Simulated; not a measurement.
# Sr3HfW: a trial structure relaxed

The task: take a trial cell of Sr3HfW to zero force and stress, then test the end with a random kick.

Method: DFT PBE, scalar-relativistic, plane waves, PAW.

### Step 1. Starting point

The structure is cubic, space group Pm-3m (No. 221). The conventional cell has a = 4.835 Å, b = 4.835 Å, c = 4.835 Å, α = 90.00°, β = 90.00°, γ = 90.00°. Sr (site symmetry 4/mmm) has 2 W at 2.42 Å as nearest neighbours. Hf (site symmetry m-3m) is surrounded by 12 Sr at 3.42 Å. W (site symmetry m-3m) has 6 Sr at 2.42 Å as nearest neighbours.

Structure file:

```cif
data_structure
_symmetry_space_group_name_H-M 'P 1'
_symmetry_Int_Tables_number 1
_cell_length_a 4.8354
_cell_length_b 4.8354
_cell_length_c 4.8354
_cell_angle_alpha 90.000
_cell_angle_beta 90.000
_cell_angle_gamma 90.000
_cell_volume 113.06
loop_
_atom_site_label
_atom_site_type_symbol
_atom_site_fract_x
_atom_site_fract_y
_atom_site_fract_z
_atom_site_occupancy
Sr1 Sr 0.50000 0.00000 0.00000 1
Sr2 Sr 0.00000 0.50000 0.00000 1
Sr3 Sr 0.00000 0.00000 0.50000 1
Hf1 Hf 0.50000 0.50000 0.50000 1
W1 W 0.00000 0.00000 0.00000 1
```

Recipe of the guess: species swapped into a database cell of AlFe3H (Pm-3m, No. 221), with Hf on the Al sites, Sr on the Fe sites and W on the H sites. Its size is a rough estimate.

### Step 2. A first look at the guess

input.yaml

```yaml
crystal:
  lattice:
    - [4.83542936, 0.0, 0.0]
    - [0.0, 4.83542936, 0.0]
    - [0.0, 0.0, 4.83542936]
  atoms:
    - { symbol: Sr, position: [0.5, 0.0, 0.0] }
    - { symbol: Sr, position: [0.0, 0.5, 0.0] }
    - { symbol: Sr, position: [0.0, 0.0, 0.5] }
    - { symbol: Hf, position: [0.5, 0.5, 0.5] }
    - { symbol: W, position: [0.0, 0.0, 0.0] }
basis:
  ecutwfc: 420
kpoints:
  mp_grid: { grid: [4, 4, 4] }
hamiltonian:
  xc: pbe
scf:
  occupations: { method: gaussian, width: 0.1 }
  lower_state_search: "off"
output:
  forces: true
  stress: true
  eigenvalues: true
```

The run is started by

```bash
$ dft run input.yaml --threads 1 --pin off --max-ram 2048MiB --backend cpu --events-out ev --progress --plain --runs-dir out
```

Standard output, shortened:

```text
Warning: RAYON_NUM_THREADS=1 ignored (pool sized by the plan → 1); use --threads N
[...]
Pseudopotentials: kind: paw
Pseudopotential: Sr, paw, valence charge 10, recommended cutoff 420 eV (normal), Sr.paw
Pseudopotential: Hf, paw, valence charge 26, recommended cutoff 420 eV (normal), Hf.paw
Pseudopotential: W, paw, valence charge 14, recommended cutoff 420 eV (normal), W.paw
Functional definition: PBE
[...]
Crystal: 5 atoms, lattice volume = 113.059 Å³
Basis set: ecut = 420 eV, 2205 PW (Γ), exchange–correlation on 72×72×72 points (8 copies of the dense FFT grid, shifted against one another)
Bands: 42, of which v1, the nominal top of the filled ones, is band 35 counted from 1 (34 counted from 0)
Symmetry: 48 space group operations
[...]
SCF converged after 8 iterations
Free energy (F): -36724.440450 eV
[...]
E sigma→0 (E₀):  -36724.404297 eV
Entropy (-TS):   -0.072307 eV (-14.461 meV/atom)
Fermi energy:    15.019820 eV
[...]
--- Forces (eV/Å), atoms counted from 1 ---
  atom   1  Sr    -0.00000000    -0.00000000    -0.00000000
  atom   2  Sr     0.00000000     0.00000000    -0.00000000
  atom   3  Sr    -0.00000000     0.00000000     0.00000000
  atom   4  Hf    -0.00000000    -0.00000000    -0.00000000
  atom   5  W     -0.00000000     0.00000000    -0.00000000
[...]
--- Stress (GPa, compression-positive) ---
       38.782734       0.000000       0.000000
       -0.000000      38.782734       0.000000
        0.000000       0.000000      38.782734
  P = ⅓ Tr σ = 38.7827 GPa (387.827 kbar)
--- Band table (eV; the first three rows and the last of 10) ---
[...]
```

Run time: 2.9 s. Hardware: 1 thread of Arm Neoverse V2, shared host; peak memory 0.39 GiB.

The probe gives pressure 38.8 GPa, largest force 0.00 eV/Å, gap on this mesh none (metal). A guess like this is first relaxed loosely on the coarse mesh.

### Step 3. A loose first relaxation

input.yaml: that of step 2 with these lines changed.

```diff
@@ -24 +24,6 @@
   eigenvalues: true
+relax:
+  adjacent_minimum: "off"
+  f_tol: 0.04
+  max_steps: 70
+  cell: { stress_tol: 0.4 }
```

The run is started by

```bash
$ dft run input.yaml --threads 1 --pin off --max-ram 2048MiB --backend cpu --events-out ev --progress --plain --runs-dir out
```

Standard output:

```text
Warning: RAYON_NUM_THREADS=1 ignored (pool sized by the plan → 1); use --threads N
Engine: dft, aarch64-unknown-linux-gnu
[... 5 set-up lines as earlier in the session ...]
  parameter kappa = 0.804
  parameter beta = 0.06672455060314922
  exchange = pbe_x(kappa = kappa, mu = beta*pi^2/3)
  correlation = pbe_c(beta = beta)
Crystal: 5 atoms, lattice volume = 113.059 Å³
Basis set: ecut = 420 eV, 2205 PW (Γ), exchange–correlation on 72×72×72 points (8 copies of the dense FFT grid, shifted against one another)
Bands: 42, of which v1, the nominal top of the filled ones, is band 35 counted from 1 (34 counted from 0)
[... 1 set-up line as earlier in the session ...]
Space group: Pm-3m (ITA 221), of the structure as read, at distance tolerance 4.8e-5 Å
k-points: 10 of 64
Non-local potential: Sr, projectors of the file, l = 0: 3, l = 1: 2, l = 2: 2
Non-local potential: Hf, projectors of the file, l = 0: 3, l = 1: 2, l = 2: 2, l = 3: 3
Non-local potential: W, projectors of the file, l = 0: 3, l = 1: 2, l = 2: 2, l = 3: 1
PAW form: soft (Blöchl's): semilocal exchange-correlation on the pseudo side does not see the compensation charge
PAW one-centre angular grid: Sr, 110 points (default); XC on 64 Gauss nodes
PAW one-centre angular grid: Hf, 590 points (default); XC on 64 Gauss nodes
PAW one-centre angular grid: W, 590 points (default); XC on 64 Gauss nodes
Initial density: superposition of atomic densities (neutral atoms: chi_scale 0, normalization atom), corrected by the library's trained network
Initial wavefunctions: pseudopotential atomic-orbital guess
Functional: x = pbe(κ = 0.804, μ = 0.2195149727645171), c = pbe(β = 0.06672455060314922)
SCF iter   1: F=—  HF=-36724.506535 eV  |F-HF|=—  |Δ(HF+E_count)|=         —  Δρ=1.23e-2  dr2=3.96e-1  ethr=1.77e-3  ⟨swp⟩=8.6  Hψ=2132  notcnv=0
preconditioner: auto → Kerker (q_TF=auto, 2.519 Å⁻¹)  [metal: Δε(μ)=0.023 eV  Ē_g=11.825 eV  σ=0.100 eV  W_gap=0.13  n_scr=26 (ndim 8)  ℏωp=24.2 eV  f_vac=0.000  D(μ)=11.61/eV (n_scr^D=170)]
SCF iter   2: F=—  HF=-36724.457120 eV  |F-HF|=—  |Δ(HF+E_count)|=   4.94e-2  Δρ=6.19e-3  dr2=9.08e-2  ethr=5.65e-4  ⟨swp⟩=1.0  Hψ=500  notcnv=0
SCF iter   3: F=—  HF=-36724.442443 eV  |F-HF|=—  |Δ(HF+E_count)|=   1.47e-2  Δρ=1.70e-3  dr2=4.64e-3  ethr=1.30e-4  ⟨swp⟩=2.0  Hψ=587  notcnv=0  defer=2
SCF iter   4: F=—  HF=-36724.440746 eV  |F-HF|=—  |Δ(HF+E_count)|=   1.70e-3  Δρ=1.10e-3  dr2=1.88e-3  ethr=6.63e-6  ⟨swp⟩=2.0  Hψ=749  notcnv=0  defer=2
SCF iter   5: F=—  HF=-36724.440474 eV  |F-HF|=—  |Δ(HF+E_count)|=   2.72e-4  Δρ=4.34e-4  dr2=2.02e-4  ethr=2.69e-6  ⟨swp⟩=2.0  Hψ=478  notcnv=0  defer=2
SCF iter   6: F=—  HF=-36724.440458 eV  |F-HF|=—  |Δ(HF+E_count)|=   1.56e-5  Δρ=1.58e-4  dr2=4.99e-5  ethr=2.89e-7  ⟨swp⟩=2.1  Hψ=729  notcnv=0  defer=2
SCF iter   7: F=—  HF=-36724.440450 eV  |F-HF|=—  |Δ(HF+E_count)|=   7.94e-6  Δρ=3.55e-5  dr2=2.01e-6  ethr=7.12e-8  ⟨swp⟩=1.2  Hψ=421  notcnv=0  defer=11
SCF iter   8: F=-36724.440450 eV  HF=-36724.440450 eV  |F-HF|=1.91e-9  |Δ(HF+E_count)|=   5.00e-7  Δρ=7.76e-6  dr2=5.96e-8  ethr=1.43e-10  ⟨swp⟩=9.2  Hψ=2275  notcnv=0
SCF 1 converged in 8 iterations: F = -36724.440450 eV  dr2 = 5.96e-8
relax step   1: F+E_penalty+E_count = -36724.44044985 eV  Δ(F+E_penalty+E_count) = +0.000e0 eV  max|allowed force component| = 1.478e-29 eV/Å  Δτ_max = 0.0000 Å  P = +38.783 GPa  Ω = 113.059 Å³  (8 SCF iters, dr2 threshold 1.00e-7 eV, accepted)
Crystal: 5 atoms, lattice volume = 130.413 Å³
Basis set: ecut = 420 eV, 2517 PW (Γ), exchange–correlation on 72×72×72 points (8 copies of the dense FFT grid, shifted against one another)
Initial density: handed on by an earlier stage of this run
Initial wavefunctions: those handed on with the density
SCF iter   1: F=—  HF=-36727.964394 eV  |F-HF|=—  |Δ(HF+E_count)|=         —  Δρ=3.81e-2  dr2=8.02e0  ethr=3.10e-3  ⟨swp⟩=10.4  Hψ=1905  notcnv=0
preconditioner: auto → Kerker (q_TF=auto, 2.460 Å⁻¹)  [metal: Δε(μ)=0.043 eV  Ē_g=11.781 eV  σ=0.100 eV  W_gap=0.23  n_scr=26 (ndim 8)  ℏωp=22.5 eV  f_vac=0.000  D(μ)=11.13/eV (n_scr^D=146)]
SCF iter   2: F=—  HF=-36727.647212 eV  |F-HF|=—  |Δ(HF+E_count)|=   3.17e-1  Δρ=1.07e-2  dr2=5.22e-1  ethr=3.10e-3  ⟨swp⟩=1.0  Hψ=500  notcnv=0  defer=1
preconditioner: auto → Resta (q_TF=auto, 2.460 Å⁻¹)  ε∞=4.7  [insulator: Δε(μ)=0.100 eV  Ē_g=11.660 eV  σ=0.100 eV  W_gap=0.50  n_scr=26 (ndim 8)  ℏωp=22.5 eV  f_vac=0.000  D(μ)=12.28/eV (n_scr^D=170)  ε∞_Penn≈4.7]
SCF iter   3: F=—  HF=-36727.618173 eV  |F-HF|=—  |Δ(HF+E_count)|=   2.90e-2  Δρ=4.01e-3  dr2=4.66e-2  ethr=7.46e-4  ⟨swp⟩=1.4  Hψ=420  notcnv=0  defer=3
SCF iter   4: F=—  HF=-36727.619303 eV  |F-HF|=—  |Δ(HF+E_count)|=   1.13e-3  Δρ=1.88e-3  dr2=2.65e-3  ethr=6.65e-5  ⟨swp⟩=2.1  Hψ=751  notcnv=0  defer=3
SCF iter   5: F=—  HF=-36727.614285 eV  |F-HF|=—  |Δ(HF+E_count)|=   5.02e-3  Δρ=7.69e-4  dr2=5.64e-4  ethr=3.78e-6  ⟨swp⟩=2.0  Hψ=758  notcnv=0  defer=3
SCF iter   6: F=—  HF=-36727.614133 eV  |F-HF|=—  |Δ(HF+E_count)|=   1.52e-4  Δρ=1.90e-4  dr2=7.00e-5  ethr=8.05e-7  ⟨swp⟩=2.0  Hψ=756  notcnv=0  defer=3
SCF iter   7: F=—  HF=-36727.614040 eV  |F-HF|=—  |Δ(HF+E_count)|=   9.33e-5  Δρ=8.60e-5  dr2=1.93e-5  ethr=9.99e-8  ⟨swp⟩=2.1  Hψ=725  notcnv=0  defer=4
SCF iter   8: F=—  HF=-36727.614016 eV  |F-HF|=—  |Δ(HF+E_count)|=   2.38e-5  Δρ=2.76e-5  dr2=1.75e-6  ethr=2.75e-8  ⟨swp⟩=2.0  Hψ=748  notcnv=0  defer=4
SCF iter   9: F=-36727.614014 eV  HF=-36727.614014 eV  |F-HF|=1.28e-7  |Δ(HF+E_count)|=   2.24e-6  Δρ=6.80e-6  dr2=1.01e-7  ethr=7.14e-10  ⟨swp⟩=9.8  Hψ=2152  notcnv=0
SCF 2 converged in 9 iterations: F = -36727.614014 eV  dr2 = 1.01e-7
relax step   2: F+E_penalty+E_count = -36727.61401401 eV  Δ(F+E_penalty+E_count) = -3.174e0 eV  max|allowed force component| = 7.184e-29 eV/Å  Δτ_max = 0.0000 Å  P = +21.199 GPa  Ω = 130.413 Å³  energy of the carried Pulay correction = -2.650e-3 eV  (9 SCF iters, dr2 threshold 5.00e-7 eV, accepted)
Crystal: 5 atoms, lattice volume = 149.458 Å³
Basis set: ecut = 420 eV, 2945 PW (Γ), exchange–correlation on 72×72×72 points (8 copies of the dense FFT grid, shifted against one another)
SCF iter   1: F=—  HF=-36729.733019 eV  |F-HF|=—  |Δ(HF+E_count)|=         —  Δρ=3.41e-2  dr2=8.22e0  ethr=3.10e-3  ⟨swp⟩=8.9  Hψ=1874  notcnv=0
preconditioner: auto → Kerker (q_TF=auto, 2.404 Å⁻¹)  [metal: Δε(μ)=0.035 eV  Ē_g=11.552 eV  σ=0.100 eV  W_gap=0.19  n_scr=32 (ndim 8)  ℏωp=21.0 eV  f_vac=0.000  D(μ)=12.04/eV (n_scr^D=146)]
SCF iter   2: F=—  HF=-36729.441880 eV  |F-HF|=—  |Δ(HF+E_count)|=   2.91e-1  Δρ=1.03e-2  dr2=6.96e-1  ethr=3.10e-3  ⟨swp⟩=1.0  Hψ=500  notcnv=0  defer=1
SCF iter   3: F=—  HF=-36729.412197 eV  |F-HF|=—  |Δ(HF+E_count)|=   2.97e-2  Δρ=3.34e-3  dr2=3.59e-2  ethr=9.95e-4  ⟨swp⟩=1.2  Hψ=415  notcnv=0  defer=4
SCF iter   4: F=—  HF=-36729.411922 eV  |F-HF|=—  |Δ(HF+E_count)|=   2.75e-4  Δρ=9.04e-4  dr2=3.19e-3  ethr=5.13e-5  ⟨swp⟩=2.0  Hψ=582  notcnv=0  defer=4
SCF iter   5: F=—  HF=-36729.411180 eV  |F-HF|=—  |Δ(HF+E_count)|=   7.43e-4  Δρ=3.68e-4  dr2=4.99e-4  ethr=4.55e-6  ⟨swp⟩=2.0  Hψ=732  notcnv=0  defer=4
SCF iter   6: F=—  HF=-36729.411129 eV  |F-HF|=—  |Δ(HF+E_count)|=   5.10e-5  Δρ=1.16e-4  dr2=2.58e-5  ethr=7.12e-7  ⟨swp⟩=2.2  Hψ=728  notcnv=0  defer=7
SCF iter   7: F=—  HF=-36729.411127 eV  |F-HF|=—  |Δ(HF+E_count)|=   1.60e-6  Δρ=3.23e-5  dr2=1.40e-6  ethr=3.68e-8  ⟨swp⟩=2.0  Hψ=742  notcnv=0  defer=7
SCF iter   8: F=-36729.411127 eV  HF=-36729.411127 eV  |F-HF|=6.92e-8  |Δ(HF+E_count)|=   1.86e-7  Δρ=9.47e-6  dr2=1.15e-7  ethr=7.14e-10  ⟨swp⟩=9.6  Hψ=2033  notcnv=0
SCF 3 converged in 8 iterations: F = -36729.411127 eV  dr2 = 1.15e-7
relax step   3: F+E_penalty+E_count = -36729.41112709 eV  Δ(F+E_penalty+E_count) = -1.797e0 eV  max|allowed force component| = 9.203e-29 eV/Å  Δτ_max = 0.0000 Å  P = +10.170 GPa  Ω = 149.458 Å³  energy of the carried Pulay correction = -5.158e-3 eV  (8 SCF iters, dr2 threshold 5.00e-7 eV, accepted)
[... 12 lines left out ...]
relax step   4: F+E_penalty+E_count = -36730.24332038 eV  Δ(F+E_penalty+E_count) = -8.322e-1 eV  max|allowed force component| = 1.023e-28 eV/Å  Δτ_max = 0.0000 Å  P = +3.306 GPa  Ω = 170.220 Å³  energy of the carried Pulay correction = -7.517e-3 eV  (8 SCF iters, dr2 threshold 5.00e-7 eV, accepted)
[... 12 lines left out ...]
relax step   5: F+E_penalty+E_count = -36730.37661950 eV  Δ(F+E_penalty+E_count) = -1.333e-1 eV  max|allowed force component| = 3.829e-29 eV/Å  Δτ_max = 0.0000 Å  P = -0.989 GPa  Ω = 189.657 Å³  energy of the carried Pulay correction = -9.441e-3 eV  (8 SCF iters, dr2 threshold 5.00e-7 eV, accepted)
[... 12 lines left out ...]
relax step   6: F+E_penalty+E_count = -36730.39189985 eV  Δ(F+E_penalty+E_count) = -1.528e-2 eV  max|allowed force component| = 7.520e-30 eV/Å  Δτ_max = 0.0000 Å  P = +0.021 GPa  Ω = 184.798 Å³  energy of the carried Pulay correction = -8.983e-3 eV  (7 SCF iters, dr2 threshold 5.00e-7 eV, accepted)
[... 13 lines left out ...]
relax step   7: F+E_penalty+E_count = -36730.50442061 eV  Δ(F+E_penalty+E_count) = -1.125e-1 eV  max|allowed force component| = 1.223e-29 eV/Å  Δτ_max = 0.0000 Å  P = +1.169 GPa  Ω = 184.798 Å³  stress off target by 1.17e0 GPa  SCF on the basis re-selected at this cell (its energy is not comparable with the rows above)  (8 SCF iters)
[... 13 lines left out ...]
relax step   8: F+E_penalty+E_count = -36730.53025269 eV  Δ(F+E_penalty+E_count) = -2.583e-2 eV  max|allowed force component| = 2.009e-29 eV/Å  Δτ_max = 0.0000 Å  P = +0.365 GPa  Ω = 190.334 Å³  energy of the carried Pulay correction = -3.369e-4 eV  (7 SCF iters, dr2 threshold 5.00e-7 eV, accepted)
iter 1 solved again at ethr=1.18e-6 eV; its pass at ethr=3.10e-3 eV (dr2=8.27e-4 eV) is discarded
SCF iter   1: F=—  HF=-36730.530573 eV  |F-HF|=—  |Δ(HF+E_count)|=         —  Δρ=5.66e-5  dr2=3.90e-7  ethr=1.18e-6  ⟨swp⟩=3.0  Hψ=2947  notcnv=0
eigensolver tolerance schedule: the retry pair's looser diagonalisation over-reported the residual by 2117.91 of it (diagonalisation noise at 4.20 of the residual, at the tolerance the schedule requests for it); recorded, not acted on — ethr = c·dr2/N_el stays at c = 1.0e-1
preconditioner: auto → Kerker (q_TF=auto, 2.309 Å⁻¹)  [metal: Δε(μ)=0.038 eV  Ē_g=11.383 eV  σ=0.100 eV  W_gap=0.21  n_scr=32 (ndim 8)  ℏωp=18.6 eV  f_vac=0.000  D(μ)=15.70/eV (n_scr^D=178)]
SCF iter   2: F=—  HF=-36730.530583 eV  |F-HF|=—  |Δ(HF+E_count)|=   9.90e-6  Δρ=3.01e-5  dr2=1.89e-7  ethr=5.58e-10  ⟨swp⟩=2.9  Hψ=854  notcnv=0
SCF iter   3: F=—  HF=-36730.530590 eV  |F-HF|=—  |Δ(HF+E_count)|=   7.45e-6  Δρ=1.74e-5  dr2=5.61e-8  ethr=2.69e-10  ⟨swp⟩=2.3  Hψ=728  notcnv=0
SCF iter   4: F=—  HF=-36730.530594 eV  |F-HF|=—  |Δ(HF+E_count)|=   3.58e-6  Δρ=4.36e-6  dr2=9.40e-9  ethr=8.02e-11  ⟨swp⟩=2.0  Hψ=775  notcnv=0
iter 5 did not close the SCF: its close was put off for the readings that it lacked (scf_convergence_deferred on its scf_iter line)
SCF iter   5: F=-36730.530594 eV  HF=-36730.530594 eV  |F-HF|=4.63e-9  |Δ(HF+E_count)|=   2.04e-7  Δρ=9.96e-7  dr2=2.02e-9  ethr=1.34e-11  ⟨swp⟩=1.8  Hψ=446  notcnv=0
SCF iter   6: F=-36730.530594 eV  HF=-36730.530594 eV  |F-HF|=9.46e-11  |Δ(HF+E_count)|=   5.53e-9  Δρ=1.97e-7  dr2=1.34e-10  ethr=2.89e-12  ⟨swp⟩=3.1  Hψ=1474  notcnv=0
SCF 9 converged in 6 iterations: F = -36730.530594 eV  dr2 = 1.34e-10
relax step   9: F+E_penalty+E_count = -36730.53059387 eV  Δ(F+E_penalty+E_count) = -3.412e-4 eV  max|allowed force component| = 8.993e-30 eV/Å  Δτ_max = 0.0000 Å  P = +0.364 GPa  Ω = 190.334 Å³  stress off target by 3.64e-1 GPa  SCF on the basis re-selected at this cell (its energy is not comparable with the rows above)  (6 SCF iters)
basis re-selected at this cell: Δ(F+E_penalty+E_count) = -3.412e-4 eV, ΔP = -0.001 GPa vs the last step (what re-selecting the basis moved, of the pressure what is left beyond the Pulay correction that the steps carried, after the strain that the cell walked since its last selection, with what the two solves' SCF thresholds leave and, on support functions, any second-order correction that the steps lacked; it is no measure of the basis error at this ecutwfc). This SCF's stress stands 3.64e-1 GPa from its target on what of the cell is left free (relax.cell.stress_tol is 4.00e-1 GPa) and its largest allowed force component is 8.99e-30 eV/Å (relax.f_tol is 4.00e-2 eV/Å): within both
SCF converged after 6 iterations
Free energy (F): -36730.530594 eV
Harris-Foulkes:  -36730.530594 eV  (|F-HF|=9.46e-11)
Internal energy: -36730.452097 eV  (E = F + TS)
E sigma→0 (E₀):  -36730.491345 eV
Entropy (-TS):   -0.078497 eV (-15.699 meV/atom)
Fermi energy:    7.934582 eV
--- Per-component energies (eV) ---
  E_band       = -861.883758
  E_kinetic    = 1601.763822
  E_local      = -10929.560667  (includes V_loc(G=0)·N_el)
  E_nonlocal   = -632.166269
  E_hartree    = 4449.534550
  E_xc         = -1077.881897
  E_vxc        = -979.260555  (∫ρ·V_xc dr)
  E_paw        = -23573.541861  (= ΣΔE_a)
  E_vpaw       = 1178.270330  (= ΣTr[D̂ρ^β])
  E_aug_tail   = -0.000061  (compensation charges beyond the density's cutoff)
  E_ewald      = -6568.599714
  E_smearing   = -0.078497  (= −TS)
  E_closure    = 0.000000  (closes the sum)
  Σ components = -36730.530594   (vs F -36730.530594, Δ=0.00e0)
--- Forces (eV/Å), atoms counted from 1 ---
  atom   1  Sr    -0.00000000     0.00000000     0.00000000
  atom   2  Sr    -0.00000000    -0.00000000    -0.00000000
  atom   3  Sr     0.00000000    -0.00000000     0.00000000
  atom   4  Hf    -0.00000000     0.00000000    -0.00000000
  atom   5  W     -0.00000000     0.00000000     0.00000000
  max |Σ_I F_I| component: 1.81e-29 eV/Å
--- Stress (GPa, compression-positive) ---
        0.364273      -0.000000      -0.000000
       -0.000000       0.364273      -0.000000
       -0.000000      -0.000000       0.364273
  P = ⅓ Tr σ = 0.3643 GPa (3.643 kbar)
--- Band table (eV; the first three rows and the last of 10) ---
  k-point 0: bands = ["-65.0441", "-55.9991", "-29.3939", "-29.3939", "-29.3939", "-26.8193", "-26.7899", "-26.7899", "-24.5379", "-24.5379", "-24.5379", "-9.0371", "-9.0371", "-9.0371", "-8.8473", "-8.8473", "-8.8473", "-8.7993", "-8.7993", "-8.7993", "-5.9791", "-5.9677", "-5.9677", "-5.9677", "-5.9580", "-5.9580", "-5.9580", "3.6500", "5.8472", "6.6105", "6.6105", "6.6105", "6.9151", "6.9151", "7.4713", "7.4713", "8.4110", "8.4110", "8.4110", "9.4426", "9.4426", "9.4426"]
  k-point 1: bands = ["-65.0441", "-55.9991", "-29.4016", "-29.3939", "-29.3939", "-26.8131", "-26.7899", "-26.7827", "-24.5379", "-24.5379", "-24.5379", "-9.0524", "-9.0207", "-9.0207", "-8.8564", "-8.8564", "-8.8515", "-8.8496", "-8.8099", "-8.8099", "-5.9791", "-5.9678", "-5.9677", "-5.9677", "-5.9581", "-5.9580", "-5.9580", "4.0312", "5.7646", "6.6970", "6.8233", "6.8233", "7.0198", "7.2177", "7.5463", "7.7329", "8.2704", "8.2941", "8.2941", "8.9021", "9.5652", "9.5652"]
  k-point 2: bands = ["-65.0441", "-55.9991", "-29.4092", "-29.3939", "-29.3939", "-26.8095", "-26.7898", "-26.7729", "-24.5379", "-24.5379", "-24.5379", "-9.0742", "-8.9999", "-8.9999", "-8.8960", "-8.8729", "-8.8729", "-8.8519", "-8.8174", "-8.8174", "-5.9792", "-5.9678", "-5.9677", "-5.9677", "-5.9581", "-5.9580", "-5.9580", "4.8806", "5.0125", "6.8006", "7.1065", "7.1140", "7.1140", "7.6640", "7.7085", "8.0708", "8.0708", "8.1130", "8.3945", "8.6208", "10.0531", "10.0559"]
  k-point 9: bands = ["-65.0441", "-55.9991", "-29.4091", "-29.4091", "-29.4091", "-26.7728", "-26.7728", "-26.7728", "-24.5380", "-24.5380", "-24.5380", "-9.2849", "-8.9834", "-8.9834", "-8.9834", "-8.9631", "-8.9631", "-8.7671", "-8.7671", "-8.7671", "-5.9791", "-5.9677", "-5.9677", "-5.9677", "-5.9581", "-5.9581", "-5.9581", "5.6643", "6.9667", "6.9667", "6.9667", "7.3999", "7.4763", "7.4763", "7.4763", "8.5488", "8.5488", "8.9108", "8.9108", "9.3549", "9.3549", "9.3549"]
--- Relaxed structure (7 steps of the walk, 7 accepted, 2 SCFs on fresh bases) ---
  F+E_penalty+E_count = -36730.53059387 eV   max|allowed force component| = 8.993e-30 eV/Å   (the final SCF, on the basis selected at the relaxed cell)
  cell:  # Å, volume = 190.3341 Å³
    - [5.752264327372183, 7.141990210436e-34, -3.0814879110195774e-33]
    - [1.7092628256436718e-33, 5.752264327372181, -8.345696425678021e-34]
    - [1.4123486258839732e-33, -6.419766481290786e-35, 5.752264327372181]
  atoms:
    - { symbol: Sr, position: [0.5, -2.5671392173630704e-37, -3.811812777332291e-37] }
    - { symbol: Sr, position: [1.1422472981764967e-36, 0.49999999999999994, -3.876639525074641e-37] }
    - { symbol: Sr, position: [1.0255591518991586e-36, -1.6595647467228028e-37, 0.49999999999999994] }
    - { symbol: Hf, position: [0.5, 0.49999999999999994, 0.49999999999999994] }
    - { symbol: W, position: [-7.571764170048686e-37, 5.4713775243938944e-37, 2.217074778386558e-37] }
```

Wall time 30 s (1 thread of Arm Neoverse V2, shared host); peak memory 0.46 GiB.

Step by step:

| step | E - E(step 1) (eV/cell) | largest force component (eV/Å) | pressure (GPa) | volume (Å³) |
| --- | --- | --- | --- | --- |
| 1 | 0.0000 | 0.0000 | 38.78 | 113.06 |
| 2 | -3.1736 | 0.0000 | 21.20 | 130.41 |
| 3 | -4.9707 | 0.0000 | 10.17 | 149.46 |
| 4 | -5.8029 | 0.0000 | 3.31 | 170.22 |
| 5 | -5.9362 | 0.0000 | -0.99 | 189.66 |
| 6 | -5.9515 | 0.0000 | 0.02 | 184.80 |
| 7 | -6.0640 | 0.0000 | 1.17 | 184.80 |
| 8 | -6.0898 | 0.0000 | 0.36 | 190.33 |
| 9 | -6.0901 | 0.0000 | 0.36 | 190.33 |

Step 1 is the start. Steps 7, 9 each repeat the geometry before them on a plane-wave basis chosen anew, so the energy can jump there without any move.

|  | before | after | change |
| --- | --- | --- | --- |
| a (Å) | 4.835 | 5.752 | +19.0 % |
| b (Å) | 4.835 | 5.752 | +19.0 % |
| c (Å) | 4.835 | 5.752 | +19.0 % |
| volume (Å³/atom) | 22.61 | 38.07 | +68.3 % |
| shortest distance (Å) | 2.418 | 2.876 | +19.0 % |
| space group (0.01 Å) | Pm-3m | Pm-3m | same |

Forces and stress were held to the start's 48 operations: a distortion of lower symmetry was not tested.

(Continued in part 2 of 3.)
